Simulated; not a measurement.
Runs of the program on BIr. The structure is hexagonal, space group P-6m2 (No. 187). Conventional cell: a = 3.042 Å, b = 3.042 Å, c = 2.703 Å, α = 90.00°, β = 90.00°, γ = 120.00°. Around Ir (site symmetry -6m2) lie 6 B at 2.22 Å. B (site symmetry -6m2) has 6 Ir at 2.22 Å as nearest neighbours. The cell comes from a database or a generator and needn't be the stable form of this composition.

```tsv
task	level	spin	k mesh	cutoff (eV)	atoms under strain	q mesh	points for each segment of the path	gap on the mesh (eV)	pressure (GPa)	V0 of scaled cells (Å³/atom)	B0 (GPa)
elastic constants	PBEsol	off	8 × 8 × 8	420	relaxed	-	-	none	-5.2	-	-
phonons	PBEsol	off	8 × 8 × 8	420	-	2 × 2 × 2	8	none	-	-	-
band structure	PBEsol	SOC, no magnetisation	10 × 10 × 10	420	-	-	14	none	-5.3	-	-
equation of state	LDA	off	10 × 10 × 10	420	-	-	-	-	-	(b)	349
density of states	PBEsol	off	8 × 8 × 8	420	-	-	-	none	-5.2	-	-
equation of state	r2SCAN	off	10 × 10 × 10	500	-	-	-	-	-	(a)	329
band structure	r2SCAN	off	10 × 10 × 10	500	-	-	14	none	-2.1	-	-
band structure	LDA	off	10 × 10 × 10	420	-	-	14	none	-10.7	-	-
```

Alike in all rows: potentials or basis built-in PAW; cell as given; smearing fermi-dirac 0.05 eV.

Q: Fill in the values left out.

A: (a) 10.76; (b) 10.48.

Caveats: the PAW data sets come from PBE, with cores solved anew for the run's functional, which leaves a small shift of forces and pressure (some runs); the cell was scaled at fixed shape and fractional positions, which overstates the stiffness of a crystal with free parameters, most of all of layers and chains (some runs); spin-orbit coupling is left out, which moves the levels of the heavy elements (some runs); the cell is more than 3 GPa from zero pressure, which shifts response properties (some runs); the elastic tensor has a negative eigenvalue, so either the cell is unstable as it stands or the mesh is too thin (some runs); the PAW data sets were made with another functional, which shifts forces and pressure a little (some runs).

A k mesh can miss the band edges, and rows without SOC leave out spin-orbit coupling on Ir.

A gap of «none» marks a metal or a gap under the smearing width.

Cost: 8 timed runs behind this took 2.2 to 29 s of wall time each (median 12 s), on 2 threads of Arm Neoverse V2. Of these: LDA band structure (2 atoms), 3.3 s; r2SCAN band structure (2 atoms), 4.8 s; LDA equation of state (2 atoms), 10 s; r2SCAN equation of state (2 atoms), 23 s; PBEsol elastic-constant run (2 atoms), 27 s; PBEsol phonon run, 29 s. Launch command of the longest: `dft run input.yaml --threads 2 --pin off --max-ram 5632MiB --backend cpu --events-out ev --progress --plain --runs-dir out`. The times give a sense of scale, and aren't a controlled comparison. The hosts were shared with other jobs. The program was a development build.
